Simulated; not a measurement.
# C2H8N2Si: a spread of methods and bases

Aim: run C2H8N2Si under a spread of inputs, and see what each costs and gives.

Computed with an electronic-structure code, Gaussian basis. Level: the settings change from run to run.

### Step 1. The relaxed structure

An earlier PBE0-D4 in a triple-zeta def2 set relaxation fixed the geometry.

SMILES `CNC(=N)[SiH3]`, 13 atoms, charge 0, spin multiplicity 1.

Atoms are counted from 1 here; the program's logs count them from 0.

Bond lengths: C1–N2 1.442 Å, C1–H6 1.095 Å, C1–H7 1.091 Å, C1–H8 1.090 Å, N2–C3 1.361 Å, N2–H9 1.003 Å, C3–N4 1.282 Å, C3–Si5 1.897 Å, N4–H10 1.015 Å, Si5–H11 1.485 Å, Si5–H12 1.490 Å, Si5–H13 1.484 Å. Angles: N2–C1–H6 111.8°, N2–C1–H7 109.8°, N2–C1–H8 109.0°, H6–C1–H7 107.3°, H6–C1–H8 109.5°, H7–C1–H8 109.3°, C1–N2–C3 121.0°, C1–N2–H9 118.2°, C3–N2–H9 118.0°, N2–C3–N4 119.7°, N2–C3–Si5 116.6°, N4–C3–Si5 123.6°, C3–N4–H10 111.3°, C3–Si5–H11 109.8°, C3–Si5–H12 110.9°, C3–Si5–H13 108.1°, H11–Si5–H12 108.5°, H11–Si5–H13 109.5° and more.

### Step 2. r2SCANh/aug-pcseg-2

This run has atoms shaken by 0.15 Å, density fitting with cc-pVTZ-jkfit, finite nuclei, D3(BJ) with three-body dispersion.

in.yaml

```yaml
crystal:
  periodic: [false, false, false]
  atoms:
    - {symbol: C, position_ang: [-1.664410, 1.133768, 0.102425]}
    - {symbol: N, position_ang: [-1.206089, 0.441675, 0.325954]}
    - {symbol: C, position_ang: [0.271509, 0.012017, -0.025093]}
    - {symbol: N, position_ang: [0.782744, 0.768579, -0.720344]}
    - {symbol: Si, position_ang: [1.272000, -1.240791, 0.019227]}
    - {symbol: H, position_ang: [-1.435118, 2.268521, 0.454733]}
    - {symbol: H, position_ang: [-1.789227, 1.373563, -0.935997]}
    - {symbol: H, position_ang: [-2.613459, 1.232826, 0.598218]}
    - {symbol: H, position_ang: [-1.109599, -0.762849, 0.968382]}
    - {symbol: H, position_ang: [2.009210, 0.627230, -1.288540]}
    - {symbol: H, position_ang: [1.048095, -2.228941, -0.986208]}
    - {symbol: H, position_ang: [1.236182, -2.027279, 1.357125]}
    - {symbol: H, position_ang: [2.882129, -1.330948, 0.085843]}
basis:
  gaussian: {orbitals: aug-pcseg-2, fitting: {mean_field: cc-pVTZ-jkfit}, nuclear_model: gaussian}
hamiltonian: {xc: {name: r2SCANh}, dispersion: d3bjatm}
```

Launch:

```
$ dft run in.yaml --threads 4 --pin off --events-out ev --progress --plain --max-ram 10444MiB
```

Standard output:

```text
Functional definition: r2SCANh
  name "r2SCANh"
  cite "Bursch, Neugebauer, Ehlert & Grimme, J. Chem. Phys. 156, 134105 (2022) doi:10.1063/5.0086040"
  cite "Furness, Kaplan, Ning, Perdew & Sun, J. Phys. Chem. Lett. 11, 8208 (2020) doi:10.1021/acs.jpclett.0c02405"
  cite "Furness, Kaplan, Ning, Perdew & Sun, J. Phys. Chem. Lett. 11, 9248 (2020) doi:10.1021/acs.jpclett.0c03077"
  parent r2scan
  parameter a = 0.1
  parameter k0 = 0.174
  parameter k1 = 0.065
  parameter a1 = 4.9479
  exchange = (1 - a)*r2scan_x(k0 = k0, k1 = k1, a1 = a1) + a*exact_x
  correlation = r2scan_c
677 factors; integrals over basis functions are off by at most 8.3e-1 eV
mean field evaluation 1: about -13003.1662 eV, gradient 1.2e2 eV
mean field evaluation 2: about -12824.9820 eV, gradient 2.6e2 eV
mean field evaluation 4: about -13023.8934 eV, gradient 5.9e1 eV
mean field evaluation 8: about -13033.3544 eV, gradient 8.1e-1 eV
mean field evaluation 16: about -13033.3617 eV, gradient 3.1e-4 eV
mean field -13033.36172846 eV, -478.9672091911 hartree, gradient 3.4e-5 eV, S^2 0.000000; 0 other end points of the search recorded, 0 dependent functions left out
reference -13033.36175499 eV, -478.9672101661 hartree; 24, 24 occupied and 394, 394 virtual orbitals, 677 factors
Total energy: -13033.44910571 eV, -478.9704202459 hartree
```

Wall time 12 s (4 threads of Arm Neoverse V2, shared host); peak memory 0.96 GiB.

### Step 3. B97M-V/aug-cc-pVTZ

Options: multiplicity 3, restricted open-shell orbitals, a point charge of 2.00 e beside it, relativity set to none.

in.yaml

```yaml
crystal:
  periodic: [false, false, false]
  atoms:
    - {symbol: C, position_ang: [-1.668742, 1.280299, 0.140629]}
    - {symbol: N, position_ang: [-0.841021, 0.116929, 0.339208]}
    - {symbol: C, position_ang: [0.392166, 0.028710, -0.228691]}
    - {symbol: N, position_ang: [0.790772, 0.947401, -1.029223]}
    - {symbol: Si, position_ang: [1.386113, -1.543938, 0.140931]}
    - {symbol: H, position_ang: [-1.202446, 2.185719, 0.543006]}
    - {symbol: H, position_ang: [-1.827566, 1.443638, -0.926462]}
    - {symbol: H, position_ang: [-2.630507, 1.119657, 0.627308]}
    - {symbol: H, position_ang: [-1.045706, -0.483604, 1.116426]}
    - {symbol: H, position_ang: [1.712961, 0.739478, -1.398716]}
    - {symbol: H, position_ang: [1.092031, -2.576713, -0.885447]}
    - {symbol: H, position_ang: [1.033755, -2.094006, 1.480074]}
    - {symbol: H, position_ang: [2.828492, -1.198368, 0.095757]}
basis:
  gaussian: {orbitals: aug-cc-pVTZ, point_charges: [{charge: 2.00, position_ang: [6.640, 0.828, 0.792]}]}
magnetization: {spin_polarized: false, initial_magnetization: 2}
hamiltonian: {xc: {name: B97M-V}, pseudopotentials: {relativity: none}}
```

Same command.

Standard output, shortened:

```text
Functional definition: B97M-V
  name "B97M-V"
  cite "Mardirossian & Head-Gordon, J. Chem. Phys. 142, 074111 (2015) doi:10.1063/1.4907719"
  cite "Becke, J. Chem. Phys. 107, 8554 (1997) doi:10.1063/1.475007"
  cite "Vydrov & Van Voorhis, J. Chem. Phys. 133, 244103 (2010) doi:10.1063/1.3521275"
  # Of w^i u^j: cxij and so on, Table III.
[...]
  gx(w, u) = cx00 + cx01*u + cx02*u^2 + (cx10 + cx11*u)*w
  gss(w, u) = css00 + css02*u^2 + css10*w + (css32*w^3 + css42*w^4)*u^2
  gos(w, u) = cos00 + cos01*u + cos03*u^3 + cos10*w + cos32*w^3*u^2
[...]
      + integral(e_c_pw_mod_opposite_spin*gos(b97_w_opposite, b97_u_opposite)) + vv10(b, c)
1650 factors; their error is unknown
[...]
a density is far from that of the atoms, so the factors are made again for it
2491 factors; integrals over basis functions are off by at most 1.1e-3 eV
[...]
mean field -13060.76926754 eV, -479.9744176746 hartree, gradient 9.3e-6 eV, S^2 2.000000; 0 other end points of the search recorded, 0 dependent functions left out
reference -13060.76941571 eV, -479.9744231199 hartree; 25, 23 occupied and 393, 395 virtual orbitals, 2491 factors
Total energy: -13060.76941571 eV, -479.9744231199 hartree
```

Run time: 3.9 min. Hardware: 4 threads of Arm Neoverse V2, shared host; peak memory 3.6 GiB.

### Step 4. B3LYP/STO-3G

Options: D3(BJ) with three-body dispersion, the search for lower states set to light.

in.yaml: that of step 3 with these lines changed.

```diff
@@ -17,4 +17,4 @@
 basis:
-  gaussian: {orbitals: aug-cc-pVTZ, point_charges: [{charge: 2.00, position_ang: [6.640, 0.828, 0.792]}]}
-magnetization: {spin_polarized: false, initial_magnetization: 2}
-hamiltonian: {xc: {name: B97M-V}, pseudopotentials: {relativity: none}}
+  gaussian: {orbitals: STO-3G}
+hamiltonian: {xc: {name: B3LYP}, dispersion: d3bjatm}
+scf: {lower_state_search: light}
```

Launched as before.

Standard output, shortened:

```text
Functional definition: B3LYP
  name "B3LYP"
  cite "Stephens, Devlin, Chabalowski & Frisch, J. Phys. Chem. 98, 11623 (1994) doi:10.1021/j100096a001"
  cite "Becke, Phys. Rev. A 38, 3098 (1988) doi:10.1103/PhysRevA.38.3098"
  cite "Lee, Yang & Parr, Phys. Rev. B 37, 785 (1988) doi:10.1103/PhysRevB.37.785"
  cite "Vosko, Wilk & Nusair, Can. J. Phys. 58, 1200 (1980) doi:10.1139/p80-159"
[...]
488 factors; integrals over basis functions are off by at most 3.5e-5 eV
[...]
mean field -12904.22188092 eV, -474.2214073282 hartree, gradient 4.5e-5 eV, S^2 0.000000; 0 other end points of the search recorded, 0 dependent functions left out
reference -12904.22208981 eV, -474.2214150046 hartree; 24, 24 occupied and 13, 13 virtual orbitals, 488 factors
Total energy: -12904.70496960 eV, -474.2391605095 hartree
```

It took 0.45 s on 4 threads of Arm Neoverse V2, shared host.

### Step 5. r2SCAN/cc-pVTZ-DK

This run has rVV10 dispersion, the search for lower states set to light.

in.yaml: that of step 4 with these lines changed.

```diff
@@ -17,4 +17,4 @@
 basis:
-  gaussian: {orbitals: STO-3G}
-hamiltonian: {xc: {name: B3LYP}, dispersion: d3bjatm}
+  gaussian: {orbitals: cc-pVTZ-DK}
+hamiltonian: {xc: {name: r2SCAN}, dispersion: rvv10}
 scf: {lower_state_search: light}
```

Launched as before.

Standard output, shortened:

```text
Functional definition: r2SCAN+rVV10
  name "r2SCAN+rVV10"
  cite "Furness, Kaplan, Ning, Perdew & Sun, J. Phys. Chem. Lett. 11, 8208 (2020) doi:10.1021/acs.jpclett.0c02405"
  cite "Furness, Kaplan, Ning, Perdew & Sun, J. Phys. Chem. Lett. 11, 9248 (2020) doi:10.1021/acs.jpclett.0c03077"
  cite "Vydrov & Van Voorhis, J. Chem. Phys. 133, 244103 (2010) doi:10.1063/1.3521275"
  cite "Sabatini, Gorni & de Gironcoli, Phys. Rev. B 87, 041108(R) (2013) doi:10.1103/PhysRevB.87.041108"
  cite "Ning et al., Phys. Rev. B 106, 075422 (2022) doi:10.1103/PhysRevB.106.075422"
  parent "r2scan"
[...]
1435 factors; their error is unknown
[...]
mean field -13076.89369073 eV, -480.5669792973 hartree, gradient 4.2e-5 eV, S^2 0.000000; 0 other end points of the search recorded, 0 dependent functions left out
reference -13076.89370404 eV, -480.5669797865 hartree; 24, 24 occupied and 242, 242 virtual orbitals, 1435 factors
Total energy: -13076.89370404 eV, -480.5669797865 hartree
Relativity: scalar
```

It took 6 s on 4 threads of Arm Neoverse V2, shared host.

### Step 6. BLYP/6-31++G**

This run has coordinates scaled by 1.05, D3(BJ) with three-body dispersion.

in.yaml

```yaml
crystal:
  periodic: [false, false, false]
  atoms:
    - {symbol: C, position_ang: [-1.752179, 1.344314, 0.147661]}
    - {symbol: N, position_ang: [-0.883072, 0.122775, 0.356168]}
    - {symbol: C, position_ang: [0.411775, 0.030146, -0.240126]}
    - {symbol: N, position_ang: [0.830311, 0.994771, -1.080684]}
    - {symbol: Si, position_ang: [1.455419, -1.621135, 0.147978]}
    - {symbol: H, position_ang: [-1.262569, 2.295005, 0.570157]}
    - {symbol: H, position_ang: [-1.918944, 1.515820, -0.972785]}
    - {symbol: H, position_ang: [-2.762032, 1.175640, 0.658674]}
    - {symbol: H, position_ang: [-1.097992, -0.507784, 1.172248]}
    - {symbol: H, position_ang: [1.798609, 0.776452, -1.468652]}
    - {symbol: H, position_ang: [1.146633, -2.705549, -0.929720]}
    - {symbol: H, position_ang: [1.085443, -2.198706, 1.554077]}
    - {symbol: H, position_ang: [2.969917, -1.258287, 0.100545]}
basis:
  gaussian: {orbitals: "6-31++G**"}
hamiltonian: {xc: {name: BLYP}, dispersion: d3bjatm}
output: {forces: true}
```

Same command.

Standard output, shortened:

```text
Functional definition: BLYP
  name "BLYP"
  cite "Becke, Phys. Rev. A 38, 3098 (1988) doi:10.1103/PhysRevA.38.3098"
  cite "Lee, Yang & Parr, Phys. Rev. B 37, 785 (1988) doi:10.1103/PhysRevB.37.785"
[...]
1517 factors; their error is unknown
[...]
mean field -13058.78025267 eV, -479.9013227266 hartree, gradient 3.3e-5 eV, S^2 0.000000; 0 other end points of the search recorded, 0 dependent functions left out
[...]
reference -13058.78076508 eV, -479.9013415570 hartree; 24, 24 occupied and 123, 123 virtual orbitals, 1517 factors
Total energy: -13059.34404122 eV, -479.9220415737 hartree
Atom 0 at    -1.752179     1.344314     0.147661 Å, force    -0.114449     0.223799    -0.058965 eV/Å
Atom 1 at    -0.883072     0.122775     0.356168 Å, force     0.538478     0.084377    -0.017871 eV/Å
Atom 2 at     0.411775     0.030146    -0.240126 Å, force    -0.006177     0.769345    -0.503279 eV/Å
Atom 3 at     0.830311     0.994771    -1.080684 Å, force     0.114373    -1.587156     0.969530 eV/Å
Atom 4 at     1.455419    -1.621135     0.147978 Å, force    -0.082682    -0.023737     0.031022 eV/Å
Atom 5 at    -1.262569     2.295005     0.570157 Å, force    -0.490811    -1.120031    -0.443295 eV/Å
Atom 6 at    -1.918944     1.515820    -0.972785 Å, force     0.252377    -0.290025     1.279284 eV/Å
Atom 7 at    -2.762032     1.175640     0.658674 Å, force     1.188863     0.105145    -0.553541 eV/Å
Atom 8 at    -1.097992    -0.507784     1.172248 Å, force     0.347980     0.917432    -1.108591 eV/Å
Atom 9 at     1.798609     0.776452    -1.468652 Å, force    -1.201227     0.082943     0.572019 eV/Å
Atom 10 at     1.146633    -2.705549    -0.929720 Å, force     0.207467     0.697222     0.681029 eV/Å
Atom 11 at     1.085443    -2.198706     1.554077 Å, force     0.238275     0.355133    -0.871245 eV/Å
Atom 12 at     2.969917    -1.258287     0.100545 Å, force    -0.992466    -0.214447     0.023903 eV/Å
Dipole moment:    -0.166225    -0.286061     0.357121 e Å
```

Wall time 1.9 s (4 threads of Arm Neoverse V2, shared host).

Largest force 1.863 eV/Å, dipole 2.34 D.

(Continued in part 2 of 2.)
